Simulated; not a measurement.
**CF3 on Ge (111)**

This session takes Ge and sets out to adsorb CF3 from several starts and take the binding apart.

Method: DFT PBE+D3(BJ), scalar-relativistic, plane waves, PAW.

2 further runs of the same task are left out: 2 set aside as unsound or not needed.

**1. The starting structure**

The structure is trigonal, space group P3m1 (No. 156). Conventional cell: a = 4.030 Å, b = 4.030 Å, c = 23.173 Å, α = 90.00°, β = 90.00°, γ = 120.00°. Ge (site symmetry 3m) is surrounded by 4 Ge at 2.45 to 2.47 Å. Around Ge (site symmetry 3m) lie 4 Ge at 2.45 to 2.46 Å. Around Ge (site symmetry 3m) lie 1 H at 1.56 Å. H (site symmetry 3m) has 1 Ge at 1.55 Å as nearest neighbours. Around H (site symmetry 3m) lie 1 Ge at 1.56 Å.

As a file:

```cif
data_structure
_symmetry_space_group_name_H-M 'P 1'
_symmetry_Int_Tables_number 1
_cell_length_a 8.0601
_cell_length_b 8.0601
_cell_length_c 23.1732
_cell_angle_alpha 90.000
_cell_angle_beta 90.000
_cell_angle_gamma 120.000
_cell_volume 1303.77
loop_
_atom_site_label
_atom_site_type_symbol
_atom_site_fract_x
_atom_site_fract_y
_atom_site_fract_z
_atom_site_occupancy
Ge1 Ge 0.66667 0.33333 0.41125 1
Ge2 Ge 0.66667 0.83333 0.41125 1
Ge3 Ge 0.16667 0.33333 0.41125 1
Ge4 Ge 0.16667 0.83333 0.41125 1
Ge5 Ge 0.50000 0.50000 0.44675 1
Ge6 Ge 0.50000 0.00000 0.44675 1
Ge7 Ge 0.00000 0.50000 0.44675 1
Ge8 Ge 0.00000 0.00000 0.44675 1
Ge9 Ge 0.00000 0.50000 0.55241 1
Ge10 Ge 0.00000 0.00000 0.55241 1
Ge11 Ge 0.50000 0.50000 0.55241 1
Ge12 Ge 0.50000 0.00000 0.55241 1
Ge13 Ge 0.83333 0.66667 0.58636 1
Ge14 Ge 0.83333 0.16667 0.58636 1
Ge15 Ge 0.33333 0.66667 0.58636 1
Ge16 Ge 0.33333 0.16667 0.58636 1
H1 H 0.66667 0.33333 0.34419 1
H2 H 0.66667 0.83333 0.34419 1
H3 H 0.16667 0.33333 0.34419 1
H4 H 0.16667 0.83333 0.34419 1
H5 H 0.83333 0.66667 0.65348 1
H6 H 0.83333 0.16667 0.65348 1
H7 H 0.33333 0.66667 0.65348 1
H8 H 0.33333 0.16667 0.65348 1
```

Miller indices refer to the conventional cell of the relaxed bulk, Fd-3m (No. 227): a = 5.699 Å, b = 5.699 Å, c = 5.699 Å, α = 90.00°, β = 90.00°, γ = 90.00°.


**2. CF3, anchor, over a top (H) site**

File input.yaml:

```yaml
crystal:
  lattice:
    - [8.0601468097, 0.0, 0.0]
    - [-4.0300734049, 6.9802918954, 0.0]
    - [0.0, 0.0, 25.6280632356]
  atoms:
    - { symbol: Ge, position: [0.6666666667, 0.3333333333, 0.3718579868] }
    - { symbol: Ge, position: [0.6666666667, 0.8333333333, 0.3718579868] }
    - { symbol: Ge, position: [0.1666666667, 0.3333333333, 0.3718579868] }
    - { symbol: Ge, position: [0.1666666667, 0.8333333333, 0.3718579868] }
    - { symbol: Ge, position: [0.5, 0.5, 0.4039569902] }
    - { symbol: Ge, position: [0.5, 0.0, 0.4039569902] }
    - { symbol: Ge, position: [0.0, 0.5, 0.4039569902] }
    - { symbol: Ge, position: [0.0, 0.0, 0.4039569902] }
    - { symbol: Ge, position: [0.0, 0.5, 0.4994937017] }
    - { symbol: Ge, position: [0.0, 0.0, 0.4994937017] }
    - { symbol: Ge, position: [0.5, 0.5, 0.4994937017] }
    - { symbol: Ge, position: [0.5, 0.0, 0.4994937017] }
    - { symbol: Ge, position: [0.8333333333, 0.6666666667, 0.5301927767] }
    - { symbol: Ge, position: [0.8333333333, 0.1666666667, 0.5301927767] }
    - { symbol: Ge, position: [0.3333333333, 0.6666666667, 0.5301927767] }
    - { symbol: Ge, position: [0.3333333333, 0.1666666667, 0.5301927767] }
    - { symbol: H, position: [0.6666666667, 0.3333333333, 0.3112211659] }
    - { symbol: H, position: [0.6666666667, 0.8333333333, 0.3112211659] }
    - { symbol: H, position: [0.1666666667, 0.3333333333, 0.3112211659] }
    - { symbol: H, position: [0.1666666667, 0.8333333333, 0.3112211659] }
    - { symbol: H, position: [0.8333333333, 0.6666666667, 0.5908870161] }
    - { symbol: H, position: [0.8333333333, 0.1666666667, 0.5908870161] }
    - { symbol: H, position: [0.3333333333, 0.6666666667, 0.5908870161] }
    - { symbol: H, position: [0.3333333333, 0.1666666667, 0.5908870161] }
    - { symbol: C, position: [0.8333333333, 0.6666666667, 0.6720480457], spin: 1.0 }
    - { symbol: F, position: [0.8246283381, 0.8171889149, 0.6897976036] }
    - { symbol: F, position: [0.6828110851, 0.5074394233, 0.6897976036] }
    - { symbol: F, position: [0.9925605767, 0.6753716619, 0.6897976036] }
basis:
  ecutwfc: 420
kpoints:
  mp_grid: { grid: [3, 3, 1] }
hamiltonian:
  xc: pbe
  dispersion: d3bj
scf:
  occupations: { method: gaussian, width: 0.1 }
output:
  forces: true
  eigenvalues: true
  populations: true
  write_density: true
  write_potential: true
  elf: true
  volumetric_format: npy
magnetization:
  spin_polarized: true
relax:
  adjacent_minimum: "off"
  f_tol: 0.04
  max_steps: 100
  constraints: [{ sites: [0, 1, 2, 3, 4, 5, 6, 7] }]
efield:
  axis: 3
  dipole_correction: true
  ramp_width: 0.04
```

On the command line:

```console
> dft run input.yaml --threads 8 --pin off --max-ram 20480MiB --backend cpu --events-out ev --progress --plain --runs-dir out
```

The log of the run:

```text
Warning: RAYON_NUM_THREADS=8 ignored (pool sized by the plan → 8); use --threads N
Engine: dft, x86_64-unknown-linux-gnu
Pseudopotentials: kind: paw
Pseudopotential: Ge, paw, valence charge 14, recommended cutoff 420 eV (normal), Ge.paw
Pseudopotential: H, paw, valence charge 1, recommended cutoff 420 eV (normal), H.paw
Pseudopotential: C, paw, valence charge 4, recommended cutoff 420 eV (normal), C.paw
Pseudopotential: F, paw, valence charge 7, recommended cutoff 420 eV (normal), F.paw
Functional definition: PBE
  parameter kappa = 0.804
  parameter beta = 0.06672455060314922
  exchange = pbe_x(kappa = kappa, mu = beta*pi^2/3)
  correlation = pbe_c(beta = beta)
Crystal: 28 atoms, lattice volume = 1441.891 Å³
Basis set: ecut = 420 eV, 28327 PW (Γ), exchange–correlation on 108×108×360 points (8 copies of the dense FFT grid, shifted against one another)
Bands: 157, of which v1, the nominal top of the filled ones, is band 129 counted from 1 (128 counted from 0)
Symmetry: 3 space group operations
k-points: 3 of 9 (time reversal used)
Non-local potential: Ge, projectors of the file, l = 0: 2, l = 1: 2, l = 2: 3, l = 3: 1
Non-local potential: H, projectors of the file, l = 0: 2, l = 1: 1
Non-local potential: C, projectors of the file, l = 0: 2, l = 1: 2, l = 2: 1
Non-local potential: F, projectors of the file, l = 0: 2, l = 1: 2, l = 2: 1
PAW form: soft (Blöchl's): semilocal exchange-correlation on the pseudo side does not see the compensation charge
PAW one-centre angular grid: Ge, 590 points (default); XC on 64 Gauss nodes
PAW one-centre angular grid: H, 110 points (default); XC on 64 Gauss nodes
PAW one-centre angular grid: C, 110 points (default); XC on 64 Gauss nodes
PAW one-centre angular grid: F, 110 points (default); XC on 64 Gauss nodes
Starting moments: Σ|m| = 1 μB on 1 of 28 sites
Initial wavefunctions: pseudopotential atomic-orbital guess
Functional: x = pbe(κ = 0.804, μ = 0.2195149727645171), c = pbe(β = 0.06672455060314922)
SCF iter   1: F=—  HF=-71523.571122 eV  |F-HF|=—  |Δ(HF+E_count)|=         —  Δρ=1.78e-2 (↑1.78e-2 ↓1.62e-2)  dr2=1.18e1  dr2_m=2.64e-1  M=0.999 μB ∫|m|=1.039 μB  β_m=0.30  ethr=3.10e-3  p=-0.000 e·Å  D=-5.64e-6 V/Å  ΔV_dip=0.00 eV  dr2_dipole=7.73e-5  V_vac-E_F(+/−)=5.99/5.99 eV  ⟨swp⟩=6.5  Hψ=4196  notcnv=0  defer=9
efield: sawtooth ramp at fractional position 0.9805 (placed from the atoms, in the widest stretch of the axis that holds none; the zero of the levels goes with the place), width 0.0400; the density the first Hamiltonian is built on has a dipole p = -0.000 e·Å; the dipole correction subtracts the counter field D = -5.64e-6 V/Å, which shifts the + side's vacuum level by +0.00 eV against the − side's; the planar-averaged density in the ramp window peaks in size at 1.4e-5 e/Å³
preconditioner: auto → Resta (q_TF=auto, 2.047 Å⁻¹)  ε∞=1.5  [insulator: Δε(μ)=0.390 eV  Ē_g=21.311 eV  σ=0.100 eV  W_gap=0.99  n_scr=214 (ndim 8)  ℏωp=15.5 eV  f_vac=0.622  D(μ)=0.05/eV (n_scr^D=0)  ε∞_Penn≈1.5  vacuum switching on, ρ_ref=3.3e-2 e/Å³]
spin=Collinear: Resta preconditioning applied to the charge; magnetization (m = ρ↑ − ρ↓) channel mixes plain (no charge-response kernel on spin).
SCF iter   2: F=—  HF=-71521.713533 eV  |F-HF|=—  |Δ(HF+E_count)|=    1.86e0  Δρ=1.12e-2 (↑1.12e-2 ↓1.03e-2)  dr2=4.43e0  dr2_m=1.48e-1  M=0.995 μB ∫|m|=1.035 μB  β_m=0.30  ethr=3.10e-3  p=-0.018 e·Å  D=-2.31e-3 V/Å  ΔV_dip=0.06 eV  dr2_dipole=3.51e-3  V_vac-E_F(+/−)=5.74/5.68 eV  ⟨swp⟩=2.3  Hψ=1901  notcnv=0  defer=51  κ⁻¹=1.0e0(r=1)
SCF iter   3: F=—  HF=-71520.894133 eV  |F-HF|=—  |Δ(HF+E_count)|=   8.19e-1  Δρ=4.88e-3 (↑4.88e-3 ↓4.79e-3)  dr2=7.02e-1  dr2_m=7.74e-2  M=0.990 μB ∫|m|=1.032 μB  β_m=0.30  ethr=1.72e-3  p=-0.128 e·Å  D=-1.61e-2 V/Å  ΔV_dip=0.41 eV  dr2_dipole=4.10e-3  V_vac-E_F(+/−)=5.27/4.86 eV  ⟨swp⟩=2.0  Hψ=1158  notcnv=0  defer=100  κ⁻¹=1.0e-1(r=2)
[... 73 lines left out ...]
  atom  15  Ge    -0.00007208     0.00473600     0.00185122
  atom  16  Ge     0.00413753    -0.00230558     0.00185122
  atom  17  H      0.00023349    -0.00037086     0.00212592
  atom  18  H     -0.00043792    -0.00001678     0.00212592
  atom  19  H      0.00000000     0.00000000     0.00204037
  atom  20  H      0.00020443     0.00038764     0.00212592
  atom  21  H      0.00000000     0.00000000     0.00997869
  atom  22  H      0.00037555     0.00019543    -0.00393747
  atom  23  H     -0.00001853    -0.00042295    -0.00393747
  atom  24  H     -0.00035702     0.00022752    -0.00393747
  atom  25  C     -0.00000000    -0.00000000    -0.01733905
  atom  26  F      0.00054468    -0.00074286     0.00170169
  atom  27  F      0.00037100     0.00084314     0.00170169
  atom  28  F     -0.00091568    -0.00010028     0.00170169
  max |Σ_I F_I| component: 5.54e-5 eV/Å
--- Band table (eV; the first three rows and the last of 6) ---
[... 4 lines left out ...]
--- Relaxed structure (15 steps of the walk, 15 accepted, 0 SCFs on fresh bases) ---
  F+E_penalty+E_count = -71522.41046614 eV   max|allowed force component| = 1.734e-2 eV/Å
  atoms:
    - { symbol: Ge, position: [0.6666666666666667, 0.3333333333333333, 0.3718579868] }
    - { symbol: Ge, position: [0.6666666666666666, 0.8333333333333331, 0.3718579868] }
    - { symbol: Ge, position: [0.1666666666666667, 0.3333333333333333, 0.3718579868] }
    - { symbol: Ge, position: [0.16666666666666663, 0.833333333333333, 0.3718579868] }
    - { symbol: Ge, position: [0.49999999999999994, 0.49999999999999994, 0.4039569901999999] }
    - { symbol: Ge, position: [0.49999999999999994, -3.1720657846375344e-17, 0.4039569901999999] }
    - { symbol: Ge, position: [0.0, 0.4999999999999999, 0.4039569901999999] }
    - { symbol: Ge, position: [1.982541115413605e-17, -3.1720657846779235e-17, 0.4039569901999999] }
    - { symbol: Ge, position: [-0.0037532733163955223, 0.5037447923064083, 0.4996360914234316] }
    - { symbol: Ge, position: [-0.003744792306408494, -0.007498065622804124, 0.4996360914234316] }
    - { symbol: Ge, position: [0.5074980656228041, 0.5037532733163954, 0.4996360914234316] }
    - { symbol: Ge, position: [0.49999999999999994, -3.1720657846375344e-17, 0.4994015292783113] }
    - { symbol: Ge, position: [0.8333333333333333, 0.6666666666666666, 0.5398246416062569] }
    - { symbol: Ge, position: [0.8359158766468419, 0.1679476635122397, 0.5296762632310953] }
    - { symbol: Ge, position: [0.33203178686539797, 0.6640841233531579, 0.5296762632310953] }
    - { symbol: Ge, position: [0.3320523364877601, 0.16796821313460197, 0.5296762632310953] }
    - { symbol: H, position: [0.6659093868772137, 0.3318862666484787, 0.3111461197986221] }
    - { symbol: H, position: [0.6659768797712652, 0.8340906131227861, 0.3111461197986221] }
    - { symbol: H, position: [0.1666666666666667, 0.3333333333333333, 0.3109574934488958] }
    - { symbol: H, position: [0.168113733351521, 0.8340231202287343, 0.3111461197986221] }
    - { symbol: H, position: [0.8333333333333333, 0.6666666666666666, 0.6489137656912285] }
    - { symbol: H, position: [0.8333715674976685, 0.1665752563129318, 0.5903304898441131] }
    - { symbol: H, position: [0.33320368881526347, 0.6666284325023315, 0.5903304898441131] }
    - { symbol: H, position: [0.33342474368706804, 0.16679631118473648, 0.5903304898441131] }
    - { symbol: C, position: [0.8333333333333333, 0.6666666666666666, 0.6920118354269442] }
    - { symbol: F, position: [0.8246609287087889, 0.8192156682051236, 0.710333495666198] }
    - { symbol: F, position: [0.6807843317948761, 0.5054452605036649, 0.710333495666198] }
    - { symbol: F, position: [0.9945547394963353, 0.6753390712912112, 0.710333495666198] }
--- Löwdin populations: 28 sites ---
  site symbol       q [e]    m [muB]
     0     Ge     13.8999    -0.0016
     1     Ge     13.8999    -0.0016
     2     Ge     13.9091     0.0371
     3     Ge     13.8999    -0.0016
     4     Ge     13.9832     0.0299
     5     Ge     13.9886    -0.0007
     6     Ge     13.9832     0.0299
     7     Ge     13.9832     0.0299
     8     Ge     13.9855     0.0147
     9     Ge     13.9855     0.0147
    10     Ge     13.9855     0.0147
    11     Ge     13.9821     0.0009
    12     Ge     14.0464     0.3600
    13     Ge     13.8984    -0.0020
    14     Ge     13.8984    -0.0020
    15     Ge     13.8984    -0.0020
    16      H      1.0268     0.0040
    17      H      1.0268     0.0040
    18      H      1.0317     0.0053
    19      H      1.0268     0.0040
    20      H      0.8262     0.0001
    21      H      1.0156     0.0003
    22      H      1.0156     0.0003
    23      H      1.0156     0.0003
    24      C      3.2247     0.0085
    25      F      7.2359     0.0010
    26      F      7.2359     0.0010
    27      F      7.2359     0.0010
  spilling = 0.003329 (of n_electrons = 257.000000)
```

Wall time 2.4 min (8 threads of AMD EPYC 9R45 (Zen 5), shared host); peak memory 5.4 GiB.

Step by step:

| step | E - E(step 1) (eV/cell) | largest force component (eV/Å) |
| --- | --- | --- |
| 1 | 0.0000 | 0.6511 |
| 2 | -0.0971 | 0.8037 |
| 3 | -0.2943 | 1.8812 |
| 4 | -0.9333 | 2.5920 |
| 5 | -1.1405 | 4.5988 |
| 6 | -1.3759 | 0.9851 |
| 7 | -1.4546 | 0.3494 |
| 8 | -1.4823 | 0.4824 |
| 9 | -1.4928 | 0.5032 |
| 10 | -1.5042 | 0.0850 |
| 11 | -1.5183 | 0.2685 |
| 12 | -1.5204 | 0.0851 |
| 13 | -1.5204 | 0.0479 |
| 14 | -1.5207 | 0.0177 |
| 15 | -1.5207 | 0.0173 |

Step 1 is the start.

The cell repeats along c, and a dipole correction in the vacuum removes the field between the copies.

Atoms 1, 2, 3, 4, 5, 6, 7, 8, counted from 1, stay fixed.

This gives work function 5.84 eV (top face), 4.68 eV (bottom face); dipole along +c -0.360 e·Å per cell.

Per atom:

| atom | moment in the atom's sphere (μB) | Löwdin electrons |
| --- | --- | --- |
| Ge1 | 0.00 | 13.90 |
| Ge2 | 0.00 | 13.90 |
| Ge3 | 0.00 | 13.91 |
| Ge4 | 0.00 | 13.90 |
| Ge5 | 0.01 | 13.98 |
| Ge6 | 0.00 | 13.99 |
| Ge7 | 0.01 | 13.98 |
| Ge8 | 0.01 | 13.98 |
| Ge9 | 0.01 | 13.99 |
| Ge10 | 0.01 | 13.99 |
| Ge11 | 0.01 | 13.99 |
| Ge12 | 0.00 | 13.98 |
| Ge13 | 0.12 | 14.05 |
| Ge14 | 0.00 | 13.90 |
| Ge15 | 0.00 | 13.90 |
| Ge16 | 0.00 | 13.90 |
| H17 | 0.00 | 1.03 |
| H18 | 0.00 | 1.03 |
| H19 | 0.00 | 1.03 |
| H20 | 0.00 | 1.03 |
| H21 | 0.00 | 0.83 |
| H22 | 0.00 | 1.02 |
| H23 | 0.00 | 1.02 |
| H24 | 0.00 | 1.02 |
| C25 | 0.00 | 3.22 |
| F26 | 0.00 | 7.24 |
| F27 | 0.00 | 7.24 |
| F28 | 0.00 | 7.24 |

The Löwdin counts miss 0.86 of the 257 electrons, which the atomic orbitals do not span, so they are no charges.

Density in a lattice plane of the grid's cell (edges 8.06 and 25.63 Å, at 0.664 of the third edge), which holds Ge and H and C and F.

Ten even steps from '0' (0.00 e/Å³) to '9' (8.93 e/Å³):
```
00000000
00000000
00000000
00000000
00000000
90000001
00000001
00000000
00020018
00000000
00000000
00000000
00000000
00000000
00000000
00000000
00000000
00000000
00000000
00000000
```
Columns run along the first of these edges and rows up along the second, over one cell in 8 and 20 even steps from the bottom left corner. Atoms in the plane (fractional): Ge at (0.83, 0.54), Ge at (0.33, 0.53), H at (0.83, 0.65), H at (0.33, 0.59), C at (0.83, 0.69), F at (0.99, 0.71).

ELF in the same plane.

Ten even steps from '0' (0.00) to '9' (1.00):
```
00000000
00000000
00000000
00000000
60000000
73000035
00070099
10992044
42323330
54436443
22001200
66106610
34003400
24002400
00000000
00000000
00000000
00000000
00000000
00000000
```
Columns run along the first of these edges and rows up along the second, over one cell in 8 and 20 even steps from the bottom left corner. Atoms in the plane (fractional): Ge at (0.83, 0.54), Ge at (0.33, 0.53), H at (0.83, 0.65), H at (0.33, 0.59), C at (0.83, 0.69), F at (0.99, 0.71).

Both are smooth fields of the valence electrons: close to the nuclei they are not physical.

Spin density (up less down) in a lattice plane of the grid's cell (edges 8.06 and 25.63 Å, at 0.664 of the third edge), which holds Ge and H and C and F.

Values in e/Å³, 12 rows by 6 columns:
```
0.00 0.00 0.00 0.00 0.00 0.00
0.00 0.00 0.00 0.00 0.00 0.00
0.00 0.00 0.00 0.00 0.00 0.00
0.00 0.00 0.00 0.00 0.00 0.01
0.01 0.00 0.00 0.00 0.01 0.07
0.01 0.00 0.00 0.00 0.01 0.03
0.00 0.00 0.00 0.00 0.00 0.00
0.00 0.00 0.00 0.00 0.00 0.00
0.00 0.00 0.00 0.00 0.00 0.00
0.00 0.00 0.00 0.00 0.00 0.00
0.00 0.00 0.00 0.00 0.00 0.00
0.00 0.00 0.00 0.00 0.00 0.00
```
Columns run along the first of these edges and rows up along the second, over one cell in 6 and 12 even steps from the bottom left corner. Atoms in the plane (fractional): Ge at (0.83, 0.54), Ge at (0.33, 0.53), H at (0.83, 0.65), H at (0.33, 0.59), C at (0.83, 0.69), F at (0.99, 0.71).

The highest ELF values outside the cores: 1.00 at H; 0.86 beside F, off the lines to its neighbours, 0.6 Å from F; 0.81 on the C–F line, 0.6 Å from C.

(Continued in part 2 of 4.)
